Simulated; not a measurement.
# ZrMoC2: convergence with k mesh

Crystal: ZrMoC2.

```
Mo Zr C
1.0
     1.60072    0.92418    5.25235
    -1.60072    0.92418    5.25235
     0.00000   -1.84835    5.25235
Mo Zr C
1 1 2
Direct
  0.00000 0.00000 0.00000
  0.50000 0.50000 0.50000
  0.74436 0.74436 0.74436
  0.25564 0.25564 0.25564
```

The cell comes from a database or a generator and needn't be the stable form of this composition.

```yaml
Program: an electronic-structure code
Task: convergence study
Functional: HSE06
Potentials_or_basis: built-in PAW
Cutoff: "420 eV (not typed: the program's choice for these potentials)"
k_mesh: 3 × 3 × 3
Occupations: cold, width 0.1 eV
Spin: no spin polarisation
```

These are the settings of the first run; the series varies k mesh, with any setting tied to it.

Hardware: 2 threads of Arm Neoverse V2 (shared host).

The values tried are 3 × 3 × 3, 4 × 4 × 4, 5 × 5 × 5, 6 × 6 × 6, 7 × 7 × 7, 9 × 9 × 9, 11 × 11 × 11, loosest first. From which on does the pressure stay within 0.1 GPa of the tightest run that finished?

From 7 × 7 × 7 on.

```tsv
k mesh	energy less the tightest run, at zero smearing (meV/atom)	pressure (GPa)	largest force (eV/Å)	SCF cycles	CPU time (s)	peak memory (GiB)
3 × 3 × 3	6.49	-9.34	0.145	29	17	0.58
4 × 4 × 4	23.78	-8.88	0.102	20	31	0.92
5 × 5 × 5	6.11	-9.24	0.017	25	56	1.4
6 × 6 × 6	-5.08	-9.53	0.182	27	94	2.3
7 × 7 × 7	0.01	-9.33	0.099	24	150	3.3
9 × 9 × 9	0.00	-9.25	0.120	24	370	4.5
11 × 11 × 11	timed out after 940 s	-	-	-	-	-
```

Against the tightest run, the energy stays within 1 meV/atom from 7 × 7 × 7 on. Not settled before the last step: the largest force (to 0.005 eV/Å). Meshes of other sizes hit other points, so gaps and Fermi surfaces needn't settle smoothly. The tightest run that finished is the yardstick and may itself not be fully converged.

Caveat, for the tightest run too: the PAW data sets come from PBE, with cores solved anew for the run's functional, which leaves a small shift of forces and pressure; the thresholds are loose for stress.
